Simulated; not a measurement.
# Mg2Pd: the equilibrium cell, part 2 of 2

The task: find the equilibrium cell of Mg2Pd, and whether it has a gap.

DFT r2SCAN, scalar-relativistic, plane waves, PAW.

## 3. Full relaxation

The input, input.yaml:

```yaml
crystal:
  lattice:
    - [-1.6200259, 1.6200259, 5.04011328]
    - [1.6200259, -1.6200259, 5.04011328]
    - [1.6200259, 1.6200259, -5.04011328]
  atoms:
    - { symbol: Mg, position: [0.64721661, 0.64721661, 0.0] }
    - { symbol: Mg, position: [0.35278339, 0.35278339, 0.0] }
    - { symbol: Pd, position: [0.0, 0.0, 0.0] }
basis:
  ecutwfc: 500
kpoints:
  mp_grid: { grid: [18, 18, 18] }
hamiltonian:
  xc: r2scan
scf:
  occupations: { method: gaussian, width: 0.1 }
output:
  forces: true
  stress: true
  eigenvalues: true
relax:
  adjacent_minimum: "off"
  f_tol: 0.005
  max_steps: 80
  cell: { stress_tol: 0.05 }
```

The program printed:

```text
Warning: RAYON_NUM_THREADS=1 ignored (pool sized by the plan → 1); use --threads N
basis.fft_grid_basis auto: the FFT boxes are laid along the combinations [[1, 0, 1], [0, 1, 1], [0, 0, 1]] of the cell's own vectors, 3.240, 3.240 and 5.536 Å long. The dense box has 24×24×45 points. Along the cell's own vectors, as sized, it would have 45×45×45, 3.52 times as many. Of the 16 symmetry operations that the crystal satisfies within crystal.symmetry.tolerance (time reversal apart; of a slab, those that keep its plane) the dense box along the cell's own vectors carries 16, and the one as laid loses 12 of those. basis.fft_grid_basis: typed keeps the cell's own vectors: state it where this run's energies or levels are differenced outside the engine with another run's, or held beside a run that keeps those vectors.
Engine: dft, aarch64-unknown-linux-gnu
Pseudopotentials: kind: paw
Pseudopotential: Mg, paw, valence charge 10, recommended cutoff 500 eV (meta_gga), Mg.paw
Pseudopotential: Pd, paw, valence charge 18, recommended cutoff 500 eV (meta_gga), Pd.paw
Functional definition: r2SCAN
  parameter k0 = 0.174
  parameter k1 = 0.065
  parameter a1 = 4.9479
  exchange = r2scan_x(k0 = k0, k1 = k1, a1 = a1)
  correlation = r2scan_c
Crystal: 3 atoms, lattice volume = 52.911 Å³
Basis set: ecut = 500 eV, 1355 PW (Γ), FFT grids on a1+a3, a2+a3, a3, exchange–correlation on 96×96×180 points (64 copies of the dense FFT grid, shifted against one another)
Bands: 23, of which v1, the nominal top of the filled ones, is band 19 counted from 1 (18 counted from 0)
Symmetry: 16 space group operations
Space group: I4/mmm (ITA 139), of the structure as read, at distance tolerance 3.8e-5 Å
k-points: 480 of 5832
Non-local potential: Mg, projectors of the file, l = 0: 3, l = 1: 2, l = 2: 1
Non-local potential: Pd, projectors of the file, l = 0: 2, l = 1: 2, l = 2: 2, l = 3: 1
PAW form: soft (Blöchl's): semilocal exchange-correlation on the pseudo side does not see the compensation charge
PAW frozen core: Mg, regenerated for the run's functional (the file was generated under x = pbe(κ = 0.804, μ = 0.2195149727645171), c = pbe(β = 0.06672455060314922))
PAW frozen core: Pd, regenerated for the run's functional (the file was generated under x = pbe(κ = 0.804, μ = 0.2195149727645171), c = pbe(β = 0.06672455060314922))
PAW one-centre angular grid: Mg, 302 points (default); XC on 224 Gauss nodes
PAW one-centre angular grid: Pd, 590 points (default); XC on 160 Gauss nodes
Initial density: superposition of atomic densities (neutral atoms: chi_scale 0, normalization atom), corrected by the library's trained network
Initial wavefunctions: pseudopotential atomic-orbital guess
Functional: x = r2scan, c = r2scan; τ floored in thin density (d = 2e-4 eV/Å³)
SCF iter   1: F=—  HF=-10840.082886 eV  |F-HF|=—  |Δ(HF+E_count)|=         —  Δρ=1.13e-2  dr2=6.04e-2  dr2_τ=1.08e-2  ethr=1.77e-3  ⟨swp⟩=5.0  Hψ=45360  notcnv=0
preconditioner: auto → Kerker (q_TF=auto, 2.582 Å⁻¹)  [metal: Δε(μ)=0.015 eV  Ē_g=7.550 eV  σ=0.100 eV  W_gap=0.08  n_scr=12 (ndim 8)  ℏωp=19.1 eV  f_vac=0.000  D(μ)=0.92/eV (n_scr^D=2)]
SCF iter   2: F=—  HF=-10840.109426 eV  |F-HF|=—  |Δ(HF+E_count)|=   2.65e-2  Δρ=5.25e-3  dr2=8.85e-3  dr2_τ=9.07e-4  ethr=1.59e-4  ⟨swp⟩=2.3  Hψ=21498  notcnv=0  defer=43
SCF iter   3: F=—  HF=-10840.108439 eV  |F-HF|=—  |Δ(HF+E_count)|=   9.87e-4  Δρ=1.96e-3  dr2=3.26e-3  dr2_τ=1.26e-4  ethr=2.33e-5  ⟨swp⟩=2.0  Hψ=20120  notcnv=0  defer=43
SCF iter   4: F=—  HF=-10840.108143 eV  |F-HF|=—  |Δ(HF+E_count)|=   2.96e-4  Δρ=7.14e-4  dr2=3.29e-4  dr2_τ=1.92e-5  ethr=8.59e-6  ⟨swp⟩=1.9  Hψ=12345  notcnv=0  defer=43
SCF iter   5: F=—  HF=-10840.108125 eV  |F-HF|=—  |Δ(HF+E_count)|=   1.77e-5  Δρ=2.52e-4  dr2=3.71e-5  dr2_τ=4.69e-7  ethr=8.66e-7  ⟨swp⟩=2.1  Hψ=17368  notcnv=0  defer=43
SCF iter   6: F=—  HF=-10840.108124 eV  |F-HF|=—  |Δ(HF+E_count)|=   5.88e-7  Δρ=6.60e-5  dr2=2.42e-6  dr2_τ=1.31e-7  ethr=9.76e-8  ⟨swp⟩=3.0  Hψ=20886  notcnv=0  defer=43
SCF iter   7: F=—  HF=-10840.108124 eV  |F-HF|=—  |Δ(HF+E_count)|=   2.84e-7  Δρ=1.10e-5  dr2=1.21e-7  dr2_τ=6.10e-9  ethr=6.36e-9  ⟨swp⟩=2.0  Hψ=14314  notcnv=0  defer=43
SCF iter   8: F=-10840.108124 eV  HF=-10840.108124 eV  |F-HF|=6.40e-10  |Δ(HF+E_count)|=   1.53e-9  Δρ=2.18e-6  dr2=3.76e-9  dr2_τ=1.07e-10  ethr=2.63e-10  ⟨swp⟩=4.5  Hψ=34904  notcnv=0
SCF 1 converged in 8 iterations: F = -10840.108124 eV  dr2 = 3.76e-9
relax step   1: F+E_penalty+E_count = -10840.10812389 eV  Δ(F+E_penalty+E_count) = +0.000e0 eV  max|allowed force component| = 3.999e-2 eV/Å  Δτ_max = 0.0000 Å  P = +0.263 GPa  Ω = 52.911 Å³  (8 SCF iters, dr2 threshold 1.00e-7 eV, accepted)
Crystal: 3 atoms, lattice volume = 53.546 Å³
Initial density: handed on by an earlier stage of this run
Initial wavefunctions: those handed on with the density
iter 1 solved again at ethr=4.02e-5 eV; its pass at ethr=3.10e-3 eV (dr2=1.53e-2 eV) is discarded
SCF iter   1: F=—  HF=-10840.100535 eV  |F-HF|=—  |Δ(HF+E_count)|=         —  Δρ=3.56e-3  dr2=1.52e-2  dr2_τ=6.27e-3  ethr=4.02e-5  ⟨swp⟩=1.0  Hψ=53224  notcnv=0
preconditioner: auto → Kerker (q_TF=auto, 2.577 Å⁻¹)  [metal: Δε(μ)=0.004 eV  Ē_g=7.475 eV  σ=0.100 eV  W_gap=0.02  n_scr=12 (ndim 8)  ℏωp=19.0 eV  f_vac=0.000  D(μ)=0.92/eV (n_scr^D=2)]
SCF iter   2: F=—  HF=-10840.108160 eV  |F-HF|=—  |Δ(HF+E_count)|=   7.62e-3  Δρ=1.69e-3  dr2=2.79e-3  dr2_τ=2.25e-4  ethr=3.99e-5  ⟨swp⟩=2.0  Hψ=14775  notcnv=0
SCF iter   3: F=—  HF=-10840.107780 eV  |F-HF|=—  |Δ(HF+E_count)|=   3.80e-4  Δρ=8.34e-4  dr2=1.32e-3  dr2_τ=2.32e-5  ethr=7.35e-6  ⟨swp⟩=1.0  Hψ=11040  notcnv=0
SCF iter   4: F=—  HF=-10840.107528 eV  |F-HF|=—  |Δ(HF+E_count)|=   2.53e-4  Δρ=2.35e-4  dr2=3.61e-5  dr2_τ=1.34e-6  ethr=3.46e-6  ⟨swp⟩=2.1  Hψ=13276  notcnv=0
SCF iter   5: F=—  HF=-10840.107520 eV  |F-HF|=—  |Δ(HF+E_count)|=   8.09e-6  Δρ=4.37e-5  dr2=1.29e-6  dr2_τ=7.90e-8  ethr=9.50e-8  ⟨swp⟩=2.2  Hψ=14647  notcnv=0
SCF iter   6: F=-10840.107520 eV  HF=-10840.107520 eV  |F-HF|=4.93e-9  |Δ(HF+E_count)|=   3.75e-7  Δρ=1.19e-5  dr2=7.95e-8  dr2_τ=3.83e-9  ethr=7.89e-10  ⟨swp⟩=5.5  Hψ=45478  notcnv=0
SCF 2 converged in 6 iterations: F = -10840.107520 eV  dr2 = 7.95e-8
relax step   2: F+E_penalty+E_count = -10840.10752012 eV  Δ(F+E_penalty+E_count) = +6.038e-4 eV  max|allowed force component| = 6.781e-2 eV/Å  Δτ_max = 0.0190 Å  P = -0.240 GPa  Ω = 53.546 Å³  energy of the carried Pulay correction = -4.181e-4 eV  (6 SCF iters, dr2 threshold 3.00e-7 eV, rejected (line search))
Crystal: 3 atoms, lattice volume = 53.156 Å³
iter 1 solved again at ethr=1.46e-5 eV; its pass at ethr=3.10e-3 eV (dr2=5.56e-3 eV) is discarded
SCF iter   1: F=—  HF=-10840.105722 eV  |F-HF|=—  |Δ(HF+E_count)|=         —  Δρ=2.20e-3  dr2=5.77e-3  dr2_τ=2.31e-3  ethr=1.46e-5  ⟨swp⟩=2.7  Hψ=52001  notcnv=0
preconditioner: auto → Kerker (q_TF=auto, 2.580 Å⁻¹)  [metal: Δε(μ)=0.017 eV  Ē_g=7.423 eV  σ=0.100 eV  W_gap=0.10  n_scr=12 (ndim 8)  ℏωp=19.1 eV  f_vac=0.000  D(μ)=0.93/eV (n_scr^D=2)]
SCF iter   2: F=—  HF=-10840.108882 eV  |F-HF|=—  |Δ(HF+E_count)|=   3.16e-3  Δρ=1.05e-3  dr2=1.07e-3  dr2_τ=8.47e-5  ethr=1.46e-5  ⟨swp⟩=2.0  Hψ=13847  notcnv=0
SCF iter   3: F=—  HF=-10840.108732 eV  |F-HF|=—  |Δ(HF+E_count)|=   1.50e-4  Δρ=5.13e-4  dr2=4.98e-4  dr2_τ=9.10e-6  ethr=2.81e-6  ⟨swp⟩=1.0  Hψ=11040  notcnv=0
SCF iter   4: F=—  HF=-10840.108637 eV  |F-HF|=—  |Δ(HF+E_count)|=   9.48e-5  Δρ=1.49e-4  dr2=1.42e-5  dr2_τ=5.23e-7  ethr=1.31e-6  ⟨swp⟩=2.1  Hψ=13225  notcnv=0
SCF iter   5: F=—  HF=-10840.108635 eV  |F-HF|=—  |Δ(HF+E_count)|=   2.77e-6  Δρ=2.69e-5  dr2=4.21e-7  dr2_τ=4.08e-8  ethr=3.73e-8  ⟨swp⟩=2.3  Hψ=15962  notcnv=0
SCF iter   6: F=—  HF=-10840.108635 eV  |F-HF|=—  |Δ(HF+E_count)|=   3.92e-7  Δρ=6.93e-6  dr2=2.72e-8  dr2_τ=1.47e-9  ethr=1.11e-9  ⟨swp⟩=2.6  Hψ=18048  notcnv=0
SCF iter   7: F=—  HF=-10840.108635 eV  |F-HF|=—  |Δ(HF+E_count)|=   1.18e-8  Δρ=1.89e-6  dr2=1.98e-9  dr2_τ=8.93e-11  ethr=7.15e-11  ⟨swp⟩=2.0  Hψ=14771  notcnv=0
SCF iter   8: F=—  HF=-10840.108635 eV  |F-HF|=—  |Δ(HF+E_count)|=   1.28e-9  Δρ=5.66e-7  dr2=1.41e-10  dr2_τ=3.35e-12  ethr=5.20e-12  ⟨swp⟩=2.0  Hψ=17287  notcnv=0
SCF iter   9: F=-10840.108635 eV  HF=-10840.108635 eV  |F-HF|=1.82e-12  |Δ(HF+E_count)|=  2.73e-11  Δρ=1.71e-7  dr2=1.74e-11  dr2_τ=5.02e-13  ethr=1.00e-12  ⟨swp⟩=5.3  Hψ=49212  notcnv=0
the search or the solves at the SCF's close seem to have found levels that the self-consistency loop had missed (the run counts 1). By its estimate they hold under 1e-12 electrons; where the run keeps them, the occupations were computed again with them
SCF 3 converged in 9 iterations: F = -10840.108635 eV  dr2 = 1.74e-11
relax step   3: F+E_penalty+E_count = -10840.10863508 eV  Δ(F+E_penalty+E_count) = -5.112e-4 eV  max|allowed force component| = 4.007e-3 eV/Å  Δτ_max = 0.0070 Å  P = +0.058 GPa  Ω = 53.156 Å³  energy of the carried Pulay correction = -1.619e-4 eV  (9 SCF iters, accepted)
Crystal: 3 atoms, lattice volume = 53.244 Å³
iter 1 solved again at ethr=7.45e-7 eV; its pass at ethr=3.10e-3 eV (dr2=2.83e-4 eV) is discarded
SCF iter   1: F=—  HF=-10840.108291 eV  |F-HF|=—  |Δ(HF+E_count)|=         —  Δρ=5.13e-4  dr2=2.90e-4  dr2_τ=2.93e-4  ethr=7.45e-7  ⟨swp⟩=2.0  Hψ=51946  notcnv=0
preconditioner: auto → Kerker (q_TF=auto, 2.579 Å⁻¹)  [metal: Δε(μ)=0.036 eV  Ē_g=7.452 eV  σ=0.100 eV  W_gap=0.19  n_scr=12 (ndim 8)  ℏωp=19.0 eV  f_vac=0.000  D(μ)=0.91/eV (n_scr^D=2)]
SCF iter   2: F=—  HF=-10840.108704 eV  |F-HF|=—  |Δ(HF+E_count)|=   4.13e-4  Δρ=2.60e-4  dr2=5.33e-5  dr2_τ=4.31e-6  ethr=7.45e-7  ⟨swp⟩=2.0  Hψ=18113  notcnv=0
SCF iter   3: F=—  HF=-10840.108697 eV  |F-HF|=—  |Δ(HF+E_count)|=   6.97e-6  Δρ=1.31e-4  dr2=2.43e-5  dr2_τ=5.34e-7  ethr=1.40e-7  ⟨swp⟩=1.0  Hψ=11040  notcnv=0
SCF iter   4: F=—  HF=-10840.108694 eV  |F-HF|=—  |Δ(HF+E_count)|=   3.46e-6  Δρ=3.57e-5  dr2=7.83e-7  dr2_τ=2.66e-8  ethr=6.40e-8  ⟨swp⟩=2.7  Hψ=16736  notcnv=0
SCF iter   5: F=-10840.108694 eV  HF=-10840.108694 eV  |F-HF|=2.92e-8  |Δ(HF+E_count)|=   3.92e-8  Δρ=7.39e-6  dr2=7.02e-8  dr2_τ=3.64e-9  ethr=2.28e-10  ⟨swp⟩=3.1  Hψ=40581  notcnv=0
SCF 4 converged in 5 iterations: F = -10840.108694 eV  dr2 = 7.02e-8
relax step   4: F+E_penalty+E_count = -10840.10869366 eV  Δ(F+E_penalty+E_count) = -5.858e-5 eV  max|allowed force component| = 4.961e-3 eV/Å  Δτ_max = 0.0027 Å  P = +0.002 GPa  Ω = 53.244 Å³  energy of the carried Pulay correction = -2.197e-4 eV  (5 SCF iters, dr2 threshold 8.66e-8 eV, accepted)
Crystal: 3 atoms, lattice volume = 53.259 Å³
iter 1 solved again at ethr=1.70e-8 eV; its pass at ethr=3.10e-3 eV (dr2=6.47e-6 eV) is discarded
SCF iter   1: F=—  HF=-10840.108628 eV  |F-HF|=—  |Δ(HF+E_count)|=         —  Δρ=9.05e-5  dr2=3.95e-6  dr2_τ=5.02e-5  ethr=1.70e-8  ⟨swp⟩=3.6  Hψ=58895  notcnv=0
preconditioner: auto → Kerker (q_TF=auto, 2.579 Å⁻¹)  [metal: Δε(μ)=0.005 eV  Ē_g=7.445 eV  σ=0.100 eV  W_gap=0.03  n_scr=12 (ndim 8)  ℏωp=19.0 eV  f_vac=0.000  D(μ)=0.91/eV (n_scr^D=2)]
SCF iter   2: F=—  HF=-10840.108703 eV  |F-HF|=—  |Δ(HF+E_count)|=   7.49e-5  Δρ=6.59e-5  dr2=1.12e-6  dr2_τ=1.23e-7  ethr=1.04e-8  ⟨swp⟩=2.1  Hψ=20274  notcnv=0
SCF iter   3: F=—  HF=-10840.108704 eV  |F-HF|=—  |Δ(HF+E_count)|=   3.14e-7  Δρ=3.84e-5  dr2=4.36e-7  dr2_τ=3.40e-8  ethr=2.94e-9  ⟨swp⟩=1.0  Hψ=11040  notcnv=0
SCF iter   4: F=—  HF=-10840.108704 eV  |F-HF|=—  |Δ(HF+E_count)|=   2.02e-7  Δρ=8.50e-6  dr2=1.69e-8  dr2_τ=1.45e-9  ethr=1.15e-9  ⟨swp⟩=2.0  Hψ=18160  notcnv=0
SCF iter   5: F=-10840.108704 eV  HF=-10840.108704 eV  |F-HF|=2.96e-10  |Δ(HF+E_count)|=   3.37e-9  Δρ=2.11e-6  dr2=3.21e-9  dr2_τ=8.26e-11  ethr=3.11e-11  ⟨swp⟩=4.0  Hψ=34489  notcnv=0
SCF 5 converged in 5 iterations: F = -10840.108704 eV  dr2 = 3.21e-9
relax step   5: F+E_penalty+E_count = -10840.10870381 eV  Δ(F+E_penalty+E_count) = -1.015e-5 eV  max|allowed force component| = 1.192e-3 eV/Å  Δτ_max = 0.0001 Å  P = -0.015 GPa  Ω = 53.259 Å³  energy of the carried Pulay correction = -2.296e-4 eV  (5 SCF iters, dr2 threshold 1.18e-8 eV, accepted)
Initial wavefunctions: pseudopotential atomic-orbital guess (no wavefunctions were taken with the density)
iter 1 solved again at ethr=3.05e-8 eV; its pass at ethr=3.10e-3 eV (dr2=1.16e-5 eV) is discarded
SCF iter   1: F=—  HF=-10840.108922 eV  |F-HF|=—  |Δ(HF+E_count)|=         —  Δρ=3.10e-5  dr2=5.12e-8  dr2_τ=3.48e-7  ethr=3.05e-8  ⟨swp⟩=3.7  Hψ=75603  notcnv=0
preconditioner: auto → Kerker (q_TF=auto, 2.579 Å⁻¹)  [metal: Δε(μ)=0.004 eV  Ē_g=7.445 eV  σ=0.100 eV  W_gap=0.03  n_scr=12 (ndim 8)  ℏωp=19.0 eV  f_vac=0.000  D(μ)=0.91/eV (n_scr^D=2)]
SCF iter   2: F=—  HF=-10840.108923 eV  |F-HF|=—  |Δ(HF+E_count)|=   2.63e-7  Δρ=1.59e-5  dr2=1.76e-8  dr2_τ=2.46e-8  ethr=1.35e-10  ⟨swp⟩=2.0  Hψ=20149  notcnv=0
SCF iter   3: F=—  HF=-10840.108923 eV  |F-HF|=—  |Δ(HF+E_count)|=   2.82e-7  Δρ=3.27e-6  dr2=4.59e-9  dr2_τ=1.01e-9  ethr=4.64e-11  ⟨swp⟩=2.0  Hψ=18125  notcnv=0
SCF iter   4: F=—  HF=-10840.108923 eV  |F-HF|=—  |Δ(HF+E_count)|=   2.01e-9  Δρ=8.85e-7  dr2=2.65e-10  dr2_τ=3.93e-11  ethr=1.21e-11  ⟨swp⟩=2.0  Hψ=13618  notcnv=0
SCF iter   5: F=—  HF=-10840.108923 eV  |F-HF|=—  |Δ(HF+E_count)|=  1.86e-10  Δρ=2.26e-7  dr2=3.11e-11  dr2_τ=3.36e-12  ethr=1.00e-12  ⟨swp⟩=2.0  Hψ=18064  notcnv=0
SCF iter   6: F=-10840.108923 eV  HF=-10840.108923 eV  |F-HF|=7.28e-12  |Δ(HF+E_count)|=  7.28e-12  Δρ=9.43e-8  dr2=4.21e-12  dr2_τ=3.72e-13  ethr=1.00e-12  ⟨swp⟩=5.0  Hψ=46582  notcnv=0
SCF 6 converged in 6 iterations: F = -10840.108923 eV  dr2 = 4.21e-12
relax step   6: F+E_penalty+E_count = -10840.10892278 eV  Δ(F+E_penalty+E_count) = -2.190e-4 eV  max|allowed force component| = 1.144e-3 eV/Å  Δτ_max = 0.0000 Å  P = -0.014 GPa  Ω = 53.259 Å³  stress off target by 1.47e-2 GPa  SCF on the basis re-selected at this cell (its energy is not comparable with the rows above)  (6 SCF iters)
basis re-selected at this cell: Δ(F+E_penalty+E_count) = -2.190e-4 eV, ΔP = +0.001 GPa vs the last step (what re-selecting the basis moved, of the pressure what is left beyond the Pulay correction that the steps carried, after the strain that the cell walked since its last selection, with what the two solves' SCF thresholds leave and, on support functions, any second-order correction that the steps lacked; it is no measure of the basis error at this ecutwfc). This SCF's stress stands 1.47e-2 GPa from its target on what of the cell is left free (relax.cell.stress_tol is 5.00e-2 GPa) and its largest allowed force component is 1.14e-3 eV/Å (relax.f_tol is 5.00e-3 eV/Å): within both
SCF converged after 6 iterations
Free energy (F): -10840.108923 eV
Harris-Foulkes:  -10840.108923 eV  (|F-HF|=7.28e-12)
Internal energy: -10840.104376 eV  (E = F + TS)
E sigma→0 (E₀):  -10840.106649 eV
Entropy (-TS):   -0.004547 eV (-1.516 meV/atom)
Fermi energy:    10.437062 eV
--- Per-component energies (eV) ---
  E_band       = -967.687425
  E_kinetic    = 667.450122
  E_local      = -5564.954918  (includes V_loc(G=0)·N_el)
  E_nonlocal   = 408.073835
  E_hartree    = 2122.809353
  E_xc         = -215.079347
  E_vxc        = -313.496567  (∫ρ·V_xc dr)
  E_paw        = -4364.131570  (= ΣΔE_a)
  E_vpaw       = -433.653366  (= ΣTr[D̂ρ^β])
  E_aug_tail   = 0.000104  (compensation charges beyond the density's cutoff)
  E_vtau       = 23.274739  (kinetic-family band-sum trace: ∫τ·v_τ [+ j·A + Jᵃ·Aᵃ] dr)
  E_ewald      = -3893.767453
  E_core_change = -0.504503  (= ΣΔE_core)
  E_smearing   = -0.004547  (= −TS)
  E_closure    = 0.000000  (closes the sum)
  Σ components = -10840.108923   (vs F -10840.108923, Δ=0.00e0)
--- Forces (eV/Å), atoms counted from 1 ---
  atom   1  Mg     0.00000000    -0.00000000    -0.00114420
  atom   2  Mg     0.00000000    -0.00000000     0.00114420
  atom   3  Pd    -0.00000000     0.00000000     0.00000000
  max |Σ_I F_I| component: 1.91e-17 eV/Å
--- Stress (GPa, compression-positive) ---
       -0.014726       0.000000      -0.000000
        0.000000      -0.014726       0.000000
        0.000000      -0.000000      -0.011485
  P = ⅓ Tr σ = -0.0136 GPa (-0.136 kbar)
--- Band table (eV; the first three rows and the last of 480) ---
  k-point 0: bands = ["-76.4159", "-67.9365", "-67.9323", "-41.3167", "-41.3056", "-41.3056", "-33.0701", "-33.0302", "-33.0265", "-33.0265", "-33.0180", "-33.0180", "2.6737", "6.0457", "6.4814", "7.7796", "7.7796", "8.1553", "9.2955", "10.7577", "17.6283", "18.6021", "18.6021"]
  k-point 1: bands = ["-76.4158", "-67.9364", "-67.9322", "-41.3166", "-41.3067", "-41.3067", "-33.0698", "-33.0313", "-33.0270", "-33.0256", "-33.0188", "-33.0183", "2.7751", "6.1088", "6.5194", "7.6632", "7.7412", "8.1048", "9.5037", "10.7895", "16.9788", "18.1230", "18.2457"]
  k-point 2: bands = ["-76.4154", "-67.9361", "-67.9322", "-41.3160", "-41.3098", "-41.3098", "-33.0687", "-33.0333", "-33.0285", "-33.0243", "-33.0212", "-33.0194", "3.0760", "6.2888", "6.6337", "7.4312", "7.6311", "7.9575", "10.0051", "10.8930", "15.9972", "17.1511", "17.5112"]
  k-point 479: bands = ["-76.4159", "-67.9352", "-67.9335", "-41.3167", "-41.3056", "-41.3056", "-33.0508", "-33.0497", "-33.0276", "-33.0276", "-33.0168", "-33.0168", "3.9274", "4.5394", "6.4615", "7.1988", "7.8086", "7.8086", "8.1567", "16.0739", "17.2939", "17.2939", "18.1832"]
--- Relaxed structure (5 steps of the walk, 4 accepted, 1 SCFs on fresh bases) ---
  F+E_penalty+E_count = -10840.10892278 eV   max|allowed force component| = 1.144e-3 eV/Å   (the final SCF, on the basis selected at the relaxed cell)
  cell:  # Å, volume = 53.2586 Å³
    - [-1.619197968718321, 1.619197968718321, 5.078437119963103]
    - [1.619197968718321, -1.619197968718321, 5.078437119963103]
    - [1.619197968718321, 1.619197968718321, -5.078437119963103]
  atoms:
    - { symbol: Mg, position: [0.6462615384807037, 0.6462615384807037, -4.6491132127410526e-35] }
    - { symbol: Mg, position: [0.3537384615192963, 0.3537384615192963, -1.8955783470187686e-35] }
    - { symbol: Pd, position: [-1.434097624733683e-20, -1.4340976247336858e-20, -1.4395947571155614e-35] }
```

It took 7.4 min on 1 thread of an Arm CPU, shared host; peak memory 0.88 GiB.

The steps of the relaxation:

| step | E - E(step 1) (eV/cell) | largest force component (eV/Å) | pressure (GPa) | volume (Å³) |
| --- | --- | --- | --- | --- |
| 1 | 0.0000 | 0.0400 | 0.26 | 52.91 |
| 2 | 0.0006 | 0.0678 | -0.24 | 53.55 |
| 3 | -0.0005 | 0.0040 | 0.06 | 53.16 |
| 4 | -0.0006 | 0.0050 | 0.00 | 53.24 |
| 5 | -0.0006 | 0.0012 | -0.01 | 53.26 |
| 6 | -0.0008 | 0.0011 | -0.01 | 53.26 |

Step 1 is the start. Step 6 repeats the geometry before it on a plane-wave basis chosen anew for that cell, so its energy need not be comparable with the rows above. The walk judges its steps with a correction for the finite basis (Pulay term) that this column leaves out, so accepted steps can climb here and lower ones be refused.

Lengths and angles in the start's conventional setting:

|  | before | after | change |
| --- | --- | --- | --- |
| a (Å) | 3.240 | 3.238 | -0.1 % |
| b (Å) | 3.240 | 3.238 | -0.1 % |
| c (Å) | 10.080 | 10.157 | +0.8 % |
| volume (Å³/atom) | 17.64 | 17.75 | +0.7 % |
| shortest distance (Å) | 2.730 | 2.730 | 0.0 % |
| space group (0.01 Å) | I4/mmm | I4/mmm | same |

Forces and stress were held to the start's 16 operations: a distortion of lower symmetry was not tested.

## 4. Results

What follows sums up all 2 parts. Changes of volume or cell count from the first structure of part 1.

| quantity | value |
| --- | --- |
| relaxed cell (conventional) | a = 3.238 Å, b = 3.238 Å, c = 10.157 Å, α = 90.00°, β = 90.00°, γ = 90.00° |
| space group (0.01 Å) | I4/mmm (No. 139) |
| volume | 17.75 Å³/atom |
| formation energy (elements from runs with the same settings, not shown) | -0.52 eV/atom |
| energy, smearing taken to zero | -3613.3689 eV/atom |
| gap on the mesh | none (metal) |
| remaining pressure | -0.01 GPa |

In words: Relaxation raised the volume by 0.7 %. The mesh shows no gap.
